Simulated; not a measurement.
# C2H6In radical: Born-Oppenheimer dynamics

What does C2H6In radical do in its first 30 fs with a Langevin thermostat, with the temperature set to 700 K?

Computed with an electronic-structure code, Gaussian basis. Level: BLYP/def2-SVP.

### Step 1. Structure used throughout

The geometry comes from an earlier relaxation with PBE0-D4 in a triple-zeta def2 set; it is a stationary point, not always the lowest conformer. In takes the def2 core potential; no spin-orbit term is included.

SMILES `[CH2][InH][CH3]`, 9 atoms, charge 0, spin multiplicity 2.

Atoms are counted from 1 here; the program's logs count them from 0.

Bond lengths: C1–In2 2.125 Å, C1–H4 1.088 Å, C1–H5 1.088 Å, In2–C3 2.153 Å, In2–H6 1.728 Å, C3–H7 1.091 Å, C3–H8 1.093 Å, C3–H9 1.090 Å. Angles: In2–C1–H4 123.6°, In2–C1–H5 123.3°, H4–C1–H5 113.1°, C1–In2–C3 118.3°, C1–In2–H6 118.3°, C3–In2–H6 123.4°, In2–C3–H7 110.6°, In2–C3–H8 109.3°, In2–C3–H9 111.6°, H7–C3–H8 107.7°, H7–C3–H9 109.3°, H8–C3–H9 108.2°.

As a file:

```xyz
9
charge 0, multiplicity 2
C    -0.41013    0.26218   -1.98458
In    0.77262    0.21134   -0.21954
C    -0.17914   -0.33448    1.63274
H    -0.01487    0.51414   -2.96621
H    -1.47488    0.03808   -1.99776
H     2.45241    0.59612   -0.34788
H    -1.18199    0.09189    1.68892
H    -0.27638   -1.42191    1.68290
H     0.40085   -0.00366    2.49440
```

### Step 2. Dynamics

Input file in.yaml:

```yaml
crystal:
  periodic: [false, false, false]
  atoms:
    - {symbol: C, position_ang: [-0.410127, 0.262184, -1.984582]}
    - {symbol: In, position_ang: [0.772620, 0.211338, -0.219537]}
    - {symbol: C, position_ang: [-0.179138, -0.334483, 1.632743]}
    - {symbol: H, position_ang: [-0.014868, 0.514139, -2.966207]}
    - {symbol: H, position_ang: [-1.474881, 0.038080, -1.997763]}
    - {symbol: H, position_ang: [2.452411, 0.596123, -0.347883]}
    - {symbol: H, position_ang: [-1.181989, 0.091887, 1.688924]}
    - {symbol: H, position_ang: [-0.276378, -1.421911, 1.682903]}
    - {symbol: H, position_ang: [0.400848, -0.003658, 2.494399]}
basis:
  gaussian: {orbitals: def2-SVP}
magnetization: {spin_polarized: true, initial_magnetization: 1}
hamiltonian: {xc: {name: BLYP}}
md: {timestep: 1 fs, n_steps: 30, ensemble: nvt_langevin, temperature: 700, initial_velocities: maxwell_boltzmann, friction: 0.01, seed: 375}
```

Started as:

```
> dft run in.yaml --threads 4 --pin off --events-out ev --progress --plain --max-ram 10444MiB
```

Output, cut to the lines that bear on the results:

```text
Functional definition: BLYP
  name "BLYP"
  cite "Becke, Phys. Rev. A 38, 3098 (1988) doi:10.1103/PhysRevA.38.3098"
  cite "Lee, Yang & Parr, Phys. Rev. B 37, 785 (1988) doi:10.1103/PhysRevB.37.785"
[...]
980 factors; their error is unknown
[...]
mean field -7338.59890514 eV, -269.6885354828 hartree, gradient 5.5e-5 eV, S^2 0.753071; 0 other end points of the search recorded, 0 dependent functions left out
[...]
reference -7338.59925339 eV, -269.6885482809 hartree; 20, 19 occupied and 64, 65 virtual orbitals, 980 factors
md step     0: t =     0.00 fs  T =   622.2 K  F+E_penalty+E_count = -7338.59890514 eV  E_kin = 0.723856 eV  (28 SCF iters)
[...]
md step     7: t =     7.00 fs  T =   429.3 K  F+E_penalty+E_count = -7338.29300661 eV  E_kin = 0.499456 eV  (32 SCF iters)
[...]
md step    14: t =    14.00 fs  T =   469.9 K  F+E_penalty+E_count = -7338.27383777 eV  E_kin = 0.546636 eV  (31 SCF iters)
[...]
md step    21: t =    21.00 fs  T =   492.5 K  F+E_penalty+E_count = -7338.28721128 eV  E_kin = 0.572993 eV  (30 SCF iters)
[...]
md step    28: t =    28.00 fs  T =   489.9 K  F+E_penalty+E_count = -7338.20459373 eV  E_kin = 0.569907 eV  (31 SCF iters)
[...]
md step    29: t =    29.00 fs  T =   342.9 K  F+E_penalty+E_count = -7338.07068759 eV  E_kin = 0.398895 eV  (32 SCF iters)
[...]
md step    30: t =    30.00 fs  T =   327.4 K  F+E_penalty+E_count = -7338.06746134 eV  E_kin = 0.380864 eV  (32 SCF iters)
Total energy: -7338.06781404 eV, -269.6690182450 hartree
Atom 0 at    -0.526986     0.127897    -2.089804 Å, force     0.443029     0.883400    -0.787248 eV/Å
Atom 1 at     0.748658     0.249385    -0.235344 Å, force    -0.239364     0.662613    -0.251990 eV/Å
Atom 2 at    -0.040619    -0.649698     1.733420 Å, force     2.518694     0.371042     0.935528 eV/Å
Atom 3 at    -0.424553     0.700276    -3.087961 Å, force     0.411106    -0.532104     1.185550 eV/Å
Atom 4 at    -1.541654    -0.275770    -2.095654 Å, force    -0.488885    -0.500172     0.297908 eV/Å
Atom 5 at     1.966568     1.648089    -0.426573 Å, force    -0.371118    -0.759272     0.175478 eV/Å
Atom 6 at    -1.057932    -0.329659     1.687380 Å, force    -1.465506     0.201789    -0.001550 eV/Å
Atom 7 at     0.030109    -1.800414     1.775802 Å, force     0.100626     1.488737     0.234965 eV/Å
Atom 8 at     0.477831    -0.010224     2.631447 Å, force    -0.908582    -1.816033    -1.788642 eV/Å
Dipole moment:    -0.100890    -0.168012     0.109953 e Å
```

Wall time 34 s (4 threads of Arm Neoverse V1, shared host).

### Step 3. The trajectory

Every 2 steps, with energies from the start:

| time (fs) | T (K) | potential (meV) | C3–H9 (Å) |
| --- | --- | --- | --- |
| 0.0 | 622 | 0.0 | 1.090 |
| 2.0 | 374 | 338.9 | 0.995 |
| 4.0 | 569 | 86.3 | 1.066 |
| 6.0 | 515 | 168.9 | 1.189 |
| 8.0 | 389 | 358.0 | 1.227 |
| 10.0 | 540 | 144.6 | 1.159 |
| 12.0 | 457 | 198.7 | 1.049 |
| 14.0 | 470 | 325.1 | 1.023 |
| 16.0 | 549 | 183.0 | 1.122 |
| 18.0 | 341 | 468.8 | 1.204 |
| 20.0 | 329 | 430.4 | 1.202 |
| 22.0 | 538 | 263.2 | 1.119 |
| 24.0 | 454 | 416.4 | 1.026 |
| 26.0 | 574 | 264.7 | 1.052 |
| 28.0 | 490 | 394.3 | 1.164 |
| 30.0 | 327 | 531.4 | 1.218 |

Positions (Å) and forces (eV/Å) at 30.0 fs:

```xyz
9

C    -0.527    0.128   -2.090    0.443    0.883   -0.787
In    0.749    0.249   -0.235   -0.239    0.663   -0.252
C    -0.041   -0.650    1.733    2.519    0.371    0.936
H    -0.425    0.700   -3.088    0.411   -0.532    1.186
H    -1.542   -0.276   -2.096   -0.489   -0.500    0.298
H     1.967    1.648   -0.427   -0.371   -0.759    0.175
H    -1.058   -0.330    1.687   -1.466    0.202   -0.002
H     0.030   -1.800    1.776    0.101    1.489    0.235
H     0.478   -0.010    2.631   -0.909   -1.816   -1.789
```

### Step 4. What came out

| quantity | value |
| --- | --- |
| length | 30 steps of 1.0 fs |
| temperature, first and last frame | 622, 327 K |
| temperature, second half | mean 450 K, from 286 to 574 K |
| swing of the potential | 531 meV |
| range of C3–H9 | 0.995 to 1.227 Å |

What this shows: The temperature starts at 622 K and ranges from 286 to 622 K; in so small a system it swings widely. The first value differs from the one set because the log counts other degrees of freedom than the draw of velocities did. C3–H9 swings most, by 0.23 Å; no bond breaks. A run of 30 fs gives no averages.
